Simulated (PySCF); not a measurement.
# AgCl (silver chloride): BLYP/def2-TZVPP (core potential)

Aim: the vertical ionisation energy of AgCl (silver chloride) at BLYP/def2-TZVPP (core potential), from 2 runs. The job is set up through a Python script.

Program for the calculation: PySCF 2.14.0.

1 further run of the same task is left out (set aside as unsound or not needed).

**1. The system as given**

AgCl: 2 atoms, total charge 0, spin state singlet. SMILES: `[Cl][Ag]`. The shape is that of a PBE0-D4/def2-TZVP optimisation.

Bond lengths: Cl1–Ag2 2.286 Å.

**2. A single-point energy at BLYP/def2-TZVPP (core potential)**

calc.py reads:

```python
from pyscf import gto, dft

mol = gto.Mole()
mol.atom = '''
Cl     1.866294    -0.713372     0.927856
Ag    -1.810547     0.599799    -0.920297
'''
mol.unit = 'bohr'
mol.basis = 'def2-tzvpp'
mol.verbose = 3
mol.spin = 0
mol.ecp = {'Ag': 'def2-svp'}
mol.max_memory = 1860
mol.build()

mf = dft.RKS(mol, xc='blyp')
mf.conv_tol = 1e-10
mf.grids.level = 5
mf.kernel()
if not mf.converged:
    mf = mf.newton().run(mf.mo_coeff, mf.mo_occ)

energy = mf.e_tot
print('Final energy', energy)
```

Command:

```sh
OMP_NUM_THREADS=1 python calc.py
```

Standard output:

```text
converged SCF energy = -607.201466572286
Final energy -607.2014665722859
```

Run time: 23 s. Hardware: 1 thread of Arm Neoverse V1, shared host; peak memory 0.47 GiB.

**3. The doublet cation at the same level**

job.py reads:

```python
from pyscf import gto, dft

system = gto.M(
    atom='''
Cl     0.987600    -0.377500     0.491000
Ag    -0.958100     0.317400    -0.487000
''',
    ecp={'Ag': 'def2-svp'},
    charge=1,
    max_memory=1860,
    basis='def2-tzvpp',
    spin=1,
    verbose=4,
)

myscf = dft.UKS(system)
myscf.xc = 'blyp'
myscf.conv_tol = 1e-10
myscf.grids.level = 5
myscf.kernel()
if not myscf.converged:
    myscf = myscf.newton().run(myscf.mo_coeff, myscf.mo_occ)

e_tot = myscf.e_tot
print(f'total energy: {e_tot:.8f} hartree')
```

Command:

```sh
OMP_NUM_THREADS=1 python job.py
```

Standard output:

```text
PySCF version 2.14.0

[INPUT] num. atoms = 2
[INPUT] num. electrons = 35
[INPUT] charge = 1
[INPUT] spin (= nelec alpha-beta = 2S) = 1
[INPUT] symmetry False subgroup None
[INPUT] Mole.unit = angstrom
[INPUT] Symbol           X                Y                Z      unit          X                Y                Z       unit  Magmom
[INPUT]  1 Cl     0.987600000000  -0.377500000000   0.491000000000 AA    1.866293520620  -0.713371612023   0.927855527161 Bohr   0.0
[INPUT]  2 Ag    -0.958100000000   0.317400000000  -0.487000000000 AA   -1.810546599946   0.599799071937  -0.920296622663 Bohr   0.0

nuclear repulsion = 74.774855629279
number of shells = 30
number of NR pGTOs = 144
number of NR cGTOs = 98
basis = def2-tzvpp
ecp = {'Ag': 'def2-svp'}

******** <class 'pyscf.dft.uks.UKS'> ********
method = UKS
initial guess = minao
damping factor = 0
level_shift factor = 0
DIIS = <class 'pyscf.scf.diis.CDIIS'>
diis_start_cycle = 1
diis_space = 8
diis_damp = 0
SCF conv_tol = 1e-10
SCF conv_tol_grad = None
SCF max_cycles = 50
direct_scf = True
direct_scf_tol = 1e-13
number electrons alpha = 18  beta = 17
XC library pyscf.dft.libxc version 7.0.0
    S. Lehtola, C. Steigemann, M. J.T. Oliveira, and M. A.L. Marques.,  SoftwareX 7, 1–5 (2018)
XC functionals = blyp
    A. D. Becke.,  Phys. Rev. A 38, 3098 (1988)
    C. Lee, W. Yang, and R. G. Parr.,  Phys. Rev. B 37, 785 (1988)
    B. Miehlich, A. Savin, H. Stoll, and H. Preuss.,  Chem. Phys. Lett. 157, 200 (1989)
radial grids:
    Treutler-Ahlrichs [JCP 102, 346 (1995); DOI:10.1063/1.469408] (M4) radial grids

becke partition: Becke, JCP 88, 2547 (1988); DOI:10.1063/1.454033
pruning grids: <function nwchem_prune>
grids dens level: 5
symmetrized grids: False
atomic radii adjust function: <function treutler_atomic_radii_adjust>
small_rho_cutoff = 0
Set gradient conv threshold to 1e-05
tot grids = 91240
init E= -596.58444105725
[... the frontier-level lines of each cycle are left out ...]



cycle= 1 E= -604.429744538601  delta_E= -7.85  |g|= 2.64  |ddm|= 4.13
cycle= 2 E= -567.580577597469  delta_E= 36.8  |g|= 6.78  |ddm|= 6.48
cycle= 3 E= -604.739920280027  delta_E= -37.2  |g|= 1.41  |ddm|=  6.1



cycle= 4 E= -604.242164605211  delta_E= 0.498  |g|= 2.51  |ddm|= 3.19
cycle= 5 E= -605.921860157414  delta_E= -1.68  |g|= 1.27  |ddm|=    1
cycle= 6 E= -606.582673470059  delta_E= -0.661  |g|= 0.594  |ddm|= 0.769
cycle= 7 E= -606.81818697572  delta_E= -0.236  |g|= 0.214  |ddm|= 0.957
cycle= 8 E= -606.832949295844  delta_E= -0.0148  |g|= 0.0674  |ddm|= 0.113
cycle= 9 E= -606.83520367079  delta_E= -0.00225  |g|= 0.0324  |ddm|= 0.0707
cycle= 10 E= -606.835587885352  delta_E= -0.000384  |g|= 0.0105  |ddm|= 0.0224
cycle= 11 E= -606.835604688285  delta_E= -1.68e-05  |g|= 0.00786  |ddm|= 0.0174
cycle= 12 E= -606.835641293736  delta_E= -3.66e-05  |g|= 0.000651  |ddm|= 0.00779
cycle= 13 E= -606.83564157938  delta_E= -2.86e-07  |g|= 0.000116  |ddm|= 0.000878
cycle= 14 E= -606.835641586918  delta_E= -7.54e-09  |g|= 4.74e-05  |ddm|= 0.000169
cycle= 15 E= -606.835641587945  delta_E= -1.03e-09  |g|= 1.06e-05  |ddm|= 4.1e-05
cycle= 16 E= -606.83564158798  delta_E= -3.48e-11  |g|= 3.8e-06  |ddm|= 1.18e-05
Extra cycle  E= -606.835641587939  delta_E= 4.07e-11  |g|= 1.09e-05  |ddm|= 1.05e-05
converged SCF energy = -606.835641587939  <S^2> = 0.75266767  2S+1 = 2.0026659
total energy: -606.83564159 hartree
```

Wall time 23 s (1 thread of Arm Neoverse V1, shared host); peak memory 0.47 GiB.

**4. What came out**

Level: BLYP/def2-TZVPP (core potential).

| quantity | value |
| --- | --- |
| singlet AgCl: total energy | -607.20147 Eh |
| singlet AgCl: dipole moment | 4.68 D |
| singlet AgCl: HOMO energy | -6.25 eV |
| singlet AgCl: LUMO energy | -4.11 eV |
| singlet AgCl: HOMO–LUMO gap | 2.14 eV |
| doublet cation: total energy | -606.83564 Eh |
| doublet cation: HOMO energy (highest over α and β) | -13.89 eV |
| doublet cation: LUMO energy (lowest over α and β) | -13.73 eV |
| doublet cation: ⟨S²⟩ | 0.753 |
| vertical ionisation energy (to the doublet cation) | 9.955 eV |

In words: The vertical ionisation energy comes to 9.95 eV (230 kcal/mol). −ε(HOMO) before ionisation, 6.25 eV, is 3.70 eV below this ionisation energy.
